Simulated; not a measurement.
# Ga: energy and pressure over a range of volumes, part 2 of 3

How stiff is Ga, and at what volume does the pressure vanish? The cell is scaled evenly, atoms carried along, and solved with LAPW, PAW and all-electron datasets made for the crystal.

DFT PBE; a database cell (COD). «Crystal datasets» are all-electron PAW datasets made for this crystal. The steps go on from the part before.

## (12) Volume × 0.99, PAW

Contents of input.yaml:

```yaml
crystal:
  lattice:
    - [-1.3993043128, 1.3993043128, 2.2215450948]
    - [1.3993043128, -1.3993043128, 2.2215450948]
    - [1.3993043128, 1.3993043128, -2.2215450948]
  atoms:
    - { symbol: Ga, position: [0.0, 0.0, 0.0] }
kpoints:
  mp_grid: { grid: [14, 14, 16] }
scf:
  occupations: { method: fermi_dirac, width: 0.05 }
hamiltonian:
  xc: pbe
  pseudopotentials: { kind: paw }
output:
  forces: true
  stress: true
  eigenvalues: true
  efg: { contact_densities: true }
```

Started as:

```sh
$ dft run input.yaml --threads 1 --pin off --max-ram 3072MiB --backend cpu --events-out ev --progress --plain --runs-dir out
```

The program printed (excerpt; [...] marks lines left out):

```text
Warning: crystal.symmetry: narrowed to the stabiliser of the k-point mesh — unitary ops 16 → 4; excluded 12 operations that carry a point of the 14×14×16 mesh (shift [0, 0, 0]) off the mesh (the run samples exactly the mesh kpoints.mp_grid names, as under crystal.symmetry.detect: false, [...]
Pseudopotentials: kind: paw
Pseudopotential: Ga, paw, valence charge 13, recommended cutoff 420 eV (normal)
Functional definition: PBE
[...]
Crystal: 1 atoms, lattice volume = 17.400 Å³
[...]
        5.227160      -0.029948       0.098956
       -0.029948       5.227160       0.098956
        0.098956       0.098956       4.575975
  P = ⅓ Tr σ = 5.0101 GPa (50.101 kbar)
--- PAW observables at the nuclei: V_zz in 10²¹ V/m², potentials from the cell's mean, atoms counted from 1 ---
  atom   1  Ga V_zz =    +2.155329   η = 0.0198   by run symmetry: allowed
            electrostatic potential = -4134.359974 V   contact ρ = 187442.996602 e/Å³
--- Band table (eV; the first three rows and the last of 849) ---
  k-point 0: bands = ["-4.2030", "-4.0673", "-4.0670", "-4.0429", "-3.9004", "-0.8267", "24.0023", "24.0026", "24.0596", "27.2005", "27.3229"]
[...]
```

Wall time 11 s (1 thread of Arm Neoverse V1, shared host); peak memory 0.46 GiB.

Read from it: pressure 5.01 GPa; no gap; Vzz Ga 2.2 (10²¹ V/m²).

## (13) Volume × 0.99, crystal datasets

Edit input.yaml of step 12 so:

```diff
@@ -13,3 +13,3 @@
   xc: pbe
-  pseudopotentials: { kind: paw }
+  pseudopotentials: { kind: all_electron, datasets: crystal }
 output:
```

Started as:

```sh
$ dft run input.yaml --threads 1 --pin off --max-ram 3072MiB --backend cpu --events-out ev --progress --plain --runs-dir out
```

The program printed (excerpt; [...] marks lines left out):

```text
Warning: crystal.symmetry: narrowed to the stabiliser of the k-point mesh — unitary ops 16 → 4; excluded 12 operations that carry a point of the 14×14×16 mesh (shift [0, 0, 0]) off the mesh (the run samples exactly the mesh kpoints.mp_grid names, as under crystal.symmetry.detect: false, [...]
[... 3 set-up lines as earlier in the session ...]
[...]
Crystal: 1 atoms, lattice volume = 17.400 Å³
[...]
--- Stress (GPa, compression-positive) ---
        5.255954      -0.027899       0.098954
       -0.027899       5.255954       0.098954
        0.098954       0.098954       4.602178
  P = ⅓ Tr σ = 5.0380 GPa (50.380 kbar)
--- PAW observables at the nuclei: V_zz in 10²¹ V/m², potentials from the cell's mean, atoms counted from 1 ---
  atom   1  Ga V_zz =    +2.173674   η = 0.0206   by run symmetry: allowed
            electrostatic potential = -4134.334211 V   contact ρ = 187512.716761 e/Å³
--- Band table (eV; the first three rows and the last of 849) ---
  k-point 0: bands = ["-1.9744", "-1.8379", "-1.8376", "-1.8131", "-1.6722", "1.4016", "26.2408", "26.2411", "26.2982"]
[...]
```

Wall time 46 s (1 thread of Arm Neoverse V1, shared host); peak memory 0.61 GiB.

In short: pressure 5.04 GPa; no gap; Vzz Ga 2.2 (10²¹ V/m²).

## (14) Volume × 1.01, LAPW

Contents of input.yaml:

```yaml
crystal:
  lattice:
    - [-1.4086644861, 1.4086644861, 2.23640537]
    - [1.4086644861, -1.4086644861, 2.23640537]
    - [1.4086644861, 1.4086644861, -2.23640537]
  atoms:
    - { symbol: Ga, position: [0.0, 0.0, 0.0] }
kpoints:
  mp_grid: { grid: [14, 14, 16] }
  band_path:
    path:
      - [0.0, 0.0, 0.0]
      - [0.0, 0.0, 0.5]
      - [0.25, 0.25, 0.25]
      - [0.0, 0.5, 0.0]
      - [0.0, 0.0, 0.0]
      - [0.5, 0.5, -0.5]
      - [0.3491868475, 0.6508131525, -0.3491868475]
      - [-0.3491868475, 0.3491868475, 0.3491868475]
      - [0.0, 0.0, 0.0]
    npoints: 5
scf:
  occupations: { method: fermi_dirac, width: 0.05 }
hamiltonian:
  xc: pbe
  pseudopotentials: { kind: all_electron, lapw: { basis_error: 0.00025 } }
output:
  forces: true
  stress: true
  eigenvalues: true
```

Started as:

```sh
$ dft run input.yaml --threads 1 --pin off --max-ram 3072MiB --backend cpu --events-out ev --progress --plain --runs-dir out
```

The program printed (excerpt; [...] marks lines left out):

```text
Warning: crystal.symmetry: narrowed to the stabiliser of the k-point mesh — unitary ops 16 → 4; excluded 12 operations that carry a point of the 14×14×16 mesh (shift [0, 0, 0]) off the mesh (the run samples exactly the mesh kpoints.mp_grid names, as under crystal.symmetry.detect: false, [...]
LAPW: plane waves up to 8.349 Å⁻¹, error target 2.5e-4 eV per atom; small_component_spin mean_spin; Ga in spheres of 1.409 Å, 21 of its electrons in bands, Dirac shells []
[...]
[... 1 set-up line as earlier in the session ...]
[...]
Entropy (-TS):   -0.002690 eV (-2.690 meV/atom)
Fermi energy:    12.778165 eV
[...]
--- Forces (eV/Å), atoms counted from 1 ---
  atom   1  Ga     0.00000000     0.00000000     0.00000000
[...]
--- Stress (GPa, compression-positive) ---
        3.823027      -0.086252       0.095388
       -0.086252       3.823027       0.095388
        0.095388       0.095388       3.262620
  P = ⅓ Tr σ = 3.6362 GPa (36.362 kbar)
--- Band table (eV; the first three rows and the last of 849) ---
  k-point 0: bands = ["-131.0061", "-81.7459", "-81.7299", "-81.7297", "-2.2803", "-2.1506", "-2.1504", "-2.1277", "-1.9922", "1.2320", "25.6765", "25.6766", "25.7162", "28.9060", "29.1189"]
[...]
```

It took 64 s on 1 thread of Arm Neoverse V1, shared host; peak memory 0.83 GiB.

This run gives: pressure 3.64 GPa; no gap.

## (15) Volume × 1.01, PAW

Contents of input.yaml:

```yaml
crystal:
  lattice:
    - [-1.4086644861, 1.4086644861, 2.23640537]
    - [1.4086644861, -1.4086644861, 2.23640537]
    - [1.4086644861, 1.4086644861, -2.23640537]
  atoms:
    - { symbol: Ga, position: [0.0, 0.0, 0.0] }
kpoints:
  mp_grid: { grid: [14, 14, 16] }
scf:
  occupations: { method: fermi_dirac, width: 0.05 }
hamiltonian:
  xc: pbe
  pseudopotentials: { kind: paw }
output:
  forces: true
  stress: true
  eigenvalues: true
  efg: { contact_densities: true }
```

Started as:

```sh
$ dft run input.yaml --threads 1 --pin off --max-ram 3072MiB --backend cpu --events-out ev --progress --plain --runs-dir out
```

The program printed (excerpt; [...] marks lines left out):

```text
Warning: crystal.symmetry: narrowed to the stabiliser of the k-point mesh — unitary ops 16 → 4; excluded 12 operations that carry a point of the 14×14×16 mesh (shift [0, 0, 0]) off the mesh (the run samples exactly the mesh kpoints.mp_grid names, as under crystal.symmetry.detect: false, [...]
[... 3 set-up lines as earlier in the session ...]
[...]
Crystal: 1 atoms, lattice volume = 17.751 Å³
[...]
        3.799285      -0.087590       0.095486
       -0.087590       3.799285       0.095486
        0.095486       0.095486       3.240568
  P = ⅓ Tr σ = 3.6130 GPa (36.130 kbar)
--- PAW observables at the nuclei: V_zz in 10²¹ V/m², potentials from the cell's mean, atoms counted from 1 ---
  atom   1  Ga V_zz =    +2.099761   η = 0.0087   by run symmetry: allowed
            electrostatic potential = -4134.035088 V   contact ρ = 187443.527452 e/Å³
--- Band table (eV; the first three rows and the last of 849) ---
  k-point 0: bands = ["-4.4650", "-4.3357", "-4.3355", "-4.3130", "-4.1767", "-0.9523", "23.4826", "23.4826", "23.5224", "26.7293", "26.9221"]
[...]
```

Run time: 11 s. Hardware: 1 thread of Arm Neoverse V1, shared host; peak memory 0.46 GiB.

Read from it: pressure 3.61 GPa; no gap; Vzz Ga 2.1 (10²¹ V/m²).

## (16) Volume × 1.01, crystal datasets

Edit input.yaml of step 15 so:

```diff
@@ -13,3 +13,3 @@
   xc: pbe
-  pseudopotentials: { kind: paw }
+  pseudopotentials: { kind: all_electron, datasets: crystal }
 output:
```

Started as:

```sh
$ dft run input.yaml --threads 1 --pin off --max-ram 3072MiB --backend cpu --events-out ev --progress --plain --runs-dir out
```

The program printed (excerpt; [...] marks lines left out):

```text
Warning: crystal.symmetry: narrowed to the stabiliser of the k-point mesh — unitary ops 16 → 4; excluded 12 operations that carry a point of the 14×14×16 mesh (shift [0, 0, 0]) off the mesh (the run samples exactly the mesh kpoints.mp_grid names, as under crystal.symmetry.detect: false, [...]
[... 3 set-up lines as earlier in the session ...]
[...]
Crystal: 1 atoms, lattice volume = 17.751 Å³
[...]
--- Stress (GPa, compression-positive) ---
        3.824772      -0.086191       0.095385
       -0.086191       3.824772       0.095385
        0.095385       0.095385       3.263316
  P = ⅓ Tr σ = 3.6376 GPa (36.376 kbar)
--- PAW observables at the nuclei: V_zz in 10²¹ V/m², potentials from the cell's mean, atoms counted from 1 ---
  atom   1  Ga V_zz =    +2.127088   η = 0.0078   by run symmetry: allowed
            electrostatic potential = -4134.011056 V   contact ρ = 187513.249074 e/Å³
--- Band table (eV; the first three rows and the last of 849) ---
  k-point 0: bands = ["-2.2807", "-2.1505", "-2.1503", "-2.1274", "-1.9926", "1.2320", "25.6764", "25.6765", "25.7163"]
[...]
```

Wall time 49 s (1 thread of Arm Neoverse V1, shared host); peak memory 0.62 GiB.

This run gives: pressure 3.64 GPa; no gap; Vzz Ga 2.1 (10²¹ V/m²).

## (17) Volume × 1.02, LAPW

Contents of input.yaml:

```yaml
crystal:
  lattice:
    - [-1.4132982842, 1.4132982842, 2.2437620196]
    - [1.4132982842, -1.4132982842, 2.2437620196]
    - [1.4132982842, 1.4132982842, -2.2437620196]
  atoms:
    - { symbol: Ga, position: [0.0, 0.0, 0.0] }
kpoints:
  mp_grid: { grid: [14, 14, 16] }
  band_path:
    path:
      - [0.0, 0.0, 0.0]
      - [0.0, 0.0, 0.5]
      - [0.25, 0.25, 0.25]
      - [0.0, 0.5, 0.0]
      - [0.0, 0.0, 0.0]
      - [0.5, 0.5, -0.5]
      - [0.3491868475, 0.6508131525, -0.3491868475]
      - [-0.3491868475, 0.3491868475, 0.3491868475]
      - [0.0, 0.0, 0.0]
    npoints: 5
scf:
  occupations: { method: fermi_dirac, width: 0.05 }
hamiltonian:
  xc: pbe
  pseudopotentials: { kind: all_electron, lapw: { basis_error: 0.00025 } }
output:
  forces: true
  stress: true
  eigenvalues: true
```

Started as:

```sh
$ dft run input.yaml --threads 1 --pin off --max-ram 3072MiB --backend cpu --events-out ev --progress --plain --runs-dir out
```

The program printed (excerpt; [...] marks lines left out):

```text
Warning: crystal.symmetry: narrowed to the stabiliser of the k-point mesh — unitary ops 16 → 4; excluded 12 operations that carry a point of the 14×14×16 mesh (shift [0, 0, 0]) off the mesh (the run samples exactly the mesh kpoints.mp_grid names, as under crystal.symmetry.detect: false, [...]
LAPW: plane waves up to 8.316 Å⁻¹, error target 2.5e-4 eV per atom; small_component_spin mean_spin; Ga in spheres of 1.413 Å, 21 of its electrons in bands, Dirac shells []
[...]
[... 1 set-up line as earlier in the session ...]
[...]
Entropy (-TS):   -0.002742 eV (-2.742 meV/atom)
Fermi energy:    12.614129 eV
[...]
--- Forces (eV/Å), atoms counted from 1 ---
  atom   1  Ga     0.00000000     0.00000000     0.00000000
[...]
--- Stress (GPa, compression-positive) ---
        3.164059      -0.104517       0.095038
       -0.104517       3.164059       0.095038
        0.095038       0.095038       2.648094
  P = ⅓ Tr σ = 2.9921 GPa (29.921 kbar)
--- Band table (eV; the first three rows and the last of 849) ---
  k-point 0: bands = ["-131.1604", "-81.9002", "-81.8843", "-81.8842", "-2.4293", "-2.3026", "-2.3025", "-2.2806", "-2.1479", "1.1497", "25.4021", "25.4021", "25.4335", "28.6556", "28.9019"]
[...]
```

It took 64 s on 1 thread of Arm Neoverse V1, shared host; peak memory 0.82 GiB.

Result: pressure 2.99 GPa; no gap.

## (18) Volume × 1.02, PAW

Contents of input.yaml:

```yaml
crystal:
  lattice:
    - [-1.4132982842, 1.4132982842, 2.2437620196]
    - [1.4132982842, -1.4132982842, 2.2437620196]
    - [1.4132982842, 1.4132982842, -2.2437620196]
  atoms:
    - { symbol: Ga, position: [0.0, 0.0, 0.0] }
kpoints:
  mp_grid: { grid: [14, 14, 16] }
scf:
  occupations: { method: fermi_dirac, width: 0.05 }
hamiltonian:
  xc: pbe
  pseudopotentials: { kind: paw }
output:
  forces: true
  stress: true
  eigenvalues: true
  efg: { contact_densities: true }
```

Started as:

```sh
$ dft run input.yaml --threads 1 --pin off --max-ram 3072MiB --backend cpu --events-out ev --progress --plain --runs-dir out
```

The program printed (excerpt; [...] marks lines left out):

```text
Warning: crystal.symmetry: narrowed to the stabiliser of the k-point mesh — unitary ops 16 → 4; excluded 12 operations that carry a point of the 14×14×16 mesh (shift [0, 0, 0]) off the mesh (the run samples exactly the mesh kpoints.mp_grid names, as under crystal.symmetry.detect: false, [...]
[... 3 set-up lines as earlier in the session ...]
[...]
Crystal: 1 atoms, lattice volume = 17.927 Å³
[...]
        3.141381      -0.105548       0.095215
       -0.105548       3.141381       0.095215
        0.095215       0.095215       2.627157
  P = ⅓ Tr σ = 2.9700 GPa (29.700 kbar)
--- PAW observables at the nuclei: V_zz in 10²¹ V/m², potentials from the cell's mean, atoms counted from 1 ---
  atom   1  Ga V_zz =    +2.084679   η = 0.0209   by run symmetry: allowed
            electrostatic potential = -4133.877161 V   contact ρ = 187443.791093 e/Å³
--- Band table (eV; the first three rows and the last of 849) ---
  k-point 0: bands = ["-4.5928", "-4.4665", "-4.4664", "-4.4447", "-4.3112", "-1.0132", "23.2297", "23.2297", "23.2612", "26.5002", "26.7267"]
[...]
```

Run time: 12 s. Hardware: 1 thread of Arm Neoverse V1, shared host; peak memory 0.46 GiB.

This run gives: pressure 2.97 GPa; no gap; Vzz Ga 2.1 (10²¹ V/m²).

## (19) Volume × 1.02, crystal datasets

Edit input.yaml of step 18 so:

```diff
@@ -13,3 +13,3 @@
   xc: pbe
-  pseudopotentials: { kind: paw }
+  pseudopotentials: { kind: all_electron, datasets: crystal }
 output:
```

Started as:

```sh
$ dft run input.yaml --threads 1 --pin off --max-ram 3072MiB --backend cpu --events-out ev --progress --plain --runs-dir out
```

The program printed (excerpt; [...] marks lines left out):

```text
Warning: crystal.symmetry: narrowed to the stabiliser of the k-point mesh — unitary ops 16 → 4; excluded 12 operations that carry a point of the 14×14×16 mesh (shift [0, 0, 0]) off the mesh (the run samples exactly the mesh kpoints.mp_grid names, as under crystal.symmetry.detect: false, [...]
[... 3 set-up lines as earlier in the session ...]
[...]
Crystal: 1 atoms, lattice volume = 17.927 Å³
[...]
--- Stress (GPa, compression-positive) ---
        3.165605      -0.104469       0.095034
       -0.104469       3.165605       0.095034
        0.095034       0.095034       2.648780
  P = ⅓ Tr σ = 2.9933 GPa (29.933 kbar)
--- PAW observables at the nuclei: V_zz in 10²¹ V/m², potentials from the cell's mean, atoms counted from 1 ---
  atom   1  Ga V_zz =    +2.105783   η = 0.0200   by run symmetry: allowed
            electrostatic potential = -4133.853940 V   contact ρ = 187513.514244 e/Å³
--- Band table (eV; the first three rows and the last of 849) ---
  k-point 0: bands = ["-2.4298", "-2.3026", "-2.3026", "-2.2804", "-2.1485", "1.1497", "25.4019", "25.4019", "25.4336"]
[...]
```

Run time: 49 s. Hardware: 1 thread of Arm Neoverse V1, shared host; peak memory 0.61 GiB.

Result: pressure 2.99 GPa; no gap; Vzz Ga 2.1 (10²¹ V/m²).

## (20) Volume × 1.04, LAPW

Contents of input.yaml:

```yaml
crystal:
  lattice:
    - [-1.422475803, 1.422475803, 2.2583323111]
    - [1.422475803, -1.422475803, 2.2583323111]
    - [1.422475803, 1.422475803, -2.2583323111]
  atoms:
    - { symbol: Ga, position: [0.0, 0.0, 0.0] }
kpoints:
  mp_grid: { grid: [14, 14, 16] }
  band_path:
    path:
      - [0.0, 0.0, 0.0]
      - [0.0, 0.0, 0.5]
      - [0.25, 0.25, 0.25]
      - [0.0, 0.5, 0.0]
      - [0.0, 0.0, 0.0]
      - [0.5, 0.5, -0.5]
      - [0.3491868475, 0.6508131525, -0.3491868475]
      - [-0.3491868475, 0.3491868475, 0.3491868475]
      - [0.0, 0.0, 0.0]
    npoints: 5
scf:
  occupations: { method: fermi_dirac, width: 0.05 }
hamiltonian:
  xc: pbe
  pseudopotentials: { kind: all_electron, lapw: { basis_error: 0.00025 } }
output:
  forces: true
  stress: true
  eigenvalues: true
```

Started as:

```sh
$ dft run input.yaml --threads 1 --pin off --max-ram 3072MiB --backend cpu --events-out ev --progress --plain --runs-dir out
```

The program printed (excerpt; [...] marks lines left out):

```text
Warning: crystal.symmetry: narrowed to the stabiliser of the k-point mesh — unitary ops 16 → 4; excluded 12 operations that carry a point of the 14×14×16 mesh (shift [0, 0, 0]) off the mesh (the run samples exactly the mesh kpoints.mp_grid names, as under crystal.symmetry.detect: false, [...]
LAPW: plane waves up to 8.249 Å⁻¹, error target 2.5e-4 eV per atom; small_component_spin mean_spin; Ga in spheres of 1.422 Å, 21 of its electrons in bands, Dirac shells []
[...]
[... 1 set-up line as earlier in the session ...]
[...]
Entropy (-TS):   -0.002887 eV (-2.887 meV/atom)
Fermi energy:    12.296178 eV
[...]
--- Forces (eV/Å), atoms counted from 1 ---
  atom   1  Ga    -0.00000000    -0.00000000     0.00000000
[...]
--- Stress (GPa, compression-positive) ---
        1.953951      -0.127846       0.096914
       -0.127846       1.953951       0.096914
        0.096914       0.096914       1.516288
  P = ⅓ Tr σ = 1.8081 GPa (18.081 kbar)
--- Band table (eV; the first three rows and the last of 849) ---
  k-point 0: bands = ["-131.4612", "-82.2011", "-82.1854", "-82.1853", "-2.7197", "-2.5990", "-2.5989", "-2.5785", "-2.4513", "0.9901", "24.8678", "24.8679", "24.8835", "28.1685", "28.4788"]
[...]
```

Run time: 65 s. Hardware: 1 thread of Arm Neoverse V1, shared host; peak memory 0.82 GiB.

Result: pressure 1.81 GPa; no gap.

## (21) Volume × 1.04, PAW

Contents of input.yaml:

```yaml
crystal:
  lattice:
    - [-1.422475803, 1.422475803, 2.2583323111]
    - [1.422475803, -1.422475803, 2.2583323111]
    - [1.422475803, 1.422475803, -2.2583323111]
  atoms:
    - { symbol: Ga, position: [0.0, 0.0, 0.0] }
kpoints:
  mp_grid: { grid: [14, 14, 16] }
scf:
  occupations: { method: fermi_dirac, width: 0.05 }
hamiltonian:
  xc: pbe
  pseudopotentials: { kind: paw }
output:
  forces: true
  stress: true
  eigenvalues: true
  efg: { contact_densities: true }
  write_density: true
  write_potential: true
  elf: true
  volumetric_format: npy
```

Started as:

```sh
$ dft run input.yaml --threads 1 --pin off --max-ram 3072MiB --backend cpu --events-out ev --progress --plain --runs-dir out
```

The program printed (excerpt; [...] marks lines left out):

```text
Warning: crystal.symmetry: narrowed to the stabiliser of the k-point mesh — unitary ops 16 → 4; excluded 12 operations that carry a point of the 14×14×16 mesh (shift [0, 0, 0]) off the mesh (the run samples exactly the mesh kpoints.mp_grid names, as under crystal.symmetry.detect: false, [...]
[... 3 set-up lines as earlier in the session ...]
[...]
Crystal: 1 atoms, lattice volume = 18.278 Å³
[...]
        1.933245      -0.128628       0.097121
       -0.128628       1.933245       0.097121
        0.097121       0.097121       1.496411
  P = ⅓ Tr σ = 1.7876 GPa (17.876 kbar)
--- PAW observables at the nuclei: V_zz in 10²¹ V/m², potentials from the cell's mean, atoms counted from 1 ---
  atom   1  Ga V_zz =    +2.044404   η = 0.0432   by run symmetry: allowed
            electrostatic potential = -4133.570777 V   contact ρ = 187444.320833 e/Å³
--- Band table (eV; the first three rows and the last of 849) ---
  k-point 0: bands = ["-4.8418", "-4.7215", "-4.7214", "-4.7012", "-4.5732", "-1.1314", "22.7374", "22.7376", "22.7533", "26.0538", "26.3456"]
[...]
```

It took 17 s on 1 thread of Arm Neoverse V1, shared host; peak memory 0.47 GiB.

In short: pressure 1.79 GPa; no gap; Vzz Ga 2.0 (10²¹ V/m²).

## (22) Volume × 1.04, crystal datasets

Edit input.yaml of step 21 so:

```diff
@@ -13,3 +13,3 @@
   xc: pbe
-  pseudopotentials: { kind: paw }
+  pseudopotentials: { kind: all_electron, datasets: crystal }
 output:
@@ -19,5 +19 @@
   efg: { contact_densities: true }
-  write_density: true
-  write_potential: true
-  elf: true
-  volumetric_format: npy
```

Started as:

```sh
$ dft run input.yaml --threads 1 --pin off --max-ram 3072MiB --backend cpu --events-out ev --progress --plain --runs-dir out
```

The program printed (excerpt; [...] marks lines left out):

```text
Warning: crystal.symmetry: narrowed to the stabiliser of the k-point mesh — unitary ops 16 → 4; excluded 12 operations that carry a point of the 14×14×16 mesh (shift [0, 0, 0]) off the mesh (the run samples exactly the mesh kpoints.mp_grid names, as under crystal.symmetry.detect: false, [...]
[... 3 set-up lines as earlier in the session ...]
[...]
Crystal: 1 atoms, lattice volume = 18.278 Å³
[...]
--- Stress (GPa, compression-positive) ---
        1.955276      -0.127787       0.096915
       -0.127787       1.955276       0.096915
        0.096915       0.096915       1.516851
  P = ⅓ Tr σ = 1.8091 GPa (18.091 kbar)
--- PAW observables at the nuclei: V_zz in 10²¹ V/m², potentials from the cell's mean, atoms counted from 1 ---
  atom   1  Ga V_zz =    +2.067160   η = 0.0422   by run symmetry: allowed
            electrostatic potential = -4133.548304 V   contact ρ = 187514.047653 e/Å³
--- Band table (eV; the first three rows and the last of 849) ---
  k-point 0: bands = ["-2.7203", "-2.5990", "-2.5989", "-2.5783", "-2.4519", "0.9900", "24.8676", "24.8678", "24.8836"]
[...]
```

Run time: 55 s. Hardware: 1 thread of Arm Neoverse V1, shared host; peak memory 0.62 GiB.

In short: pressure 1.81 GPa; no gap; Vzz Ga 2.1 (10²¹ V/m²).

(Part 2 of 3 ends here.)
